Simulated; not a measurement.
# In3As: the effect of target pressure

The system is In3As.

```xyz
4
Lattice="4.6717 0.0000 0.0000 0.0000 4.6717 0.0000 0.0000 0.0000 4.6717" Properties=species:S:1:pos:R:3 pbc="T T T"
In    2.3358    2.3358    0.0000
In    2.3358    0.0000    2.3358
In    0.0000    2.3358    2.3358
As    0.0000    0.0000    0.0000
```

The cell comes from a database or a generator and needn't be the stable form of this composition.

Alike in all runs:

| Item | Value |
| --- | --- |
| Program | unnamed code |
| Task | relaxation of cell and atoms |
| Functional | PBE |
| Potentials or basis | built-in PAW |
| Cutoff | 420 eV (not typed: the program's choice for these potentials) |
| k mesh | 6 × 6 × 6 |
| Occupations | fermi-dirac, width 0.05 eV |
| Spin | no spin polarisation |

Each run relaxes the cell or the atoms first.

| target pressure | relaxed volume (Å³/atom) |
| --- | --- |
| 0 GPa | ? |
| 2 GPa | 24.74 |
| 5 GPa | 23.45 |
| 10 GPa | 21.87 |
| 20 GPa | 19.92 |
| 30 GPa | 18.63 |

**Question.** What does the run with target pressure 0 GPa give?

**Answer.** Relaxed volume 25.87 Å³/atom.

Worked out: In Murnaghan's law V^(-B') rises as a straight line in P. The other rows fit best with B' = 4.5, V0 = 25.90 Å³/atom and B0 = 40 GPa, which gives 25.90 Å³/atom at 0 GPa, against the run's 25.87.

Caveats: the plane-wave basis is chosen anew once the cell has moved, so the energies of steps on either side of that aren't comparable; the volume moved by over 15 % (some runs).

Cost: 6 timed runs behind this (PBE cell relaxation; inputs of 4 atoms) needed 7.9 to 14 s of wall time each (median 12 s), on 2 threads of Arm Neoverse V1. Launch command: `dft run input.yaml --threads 2 --pin off --max-ram 5632MiB --backend cpu --events-out ev --progress --plain --runs-dir out`. The hosts were shared, so the times are rough. The program was a development build.
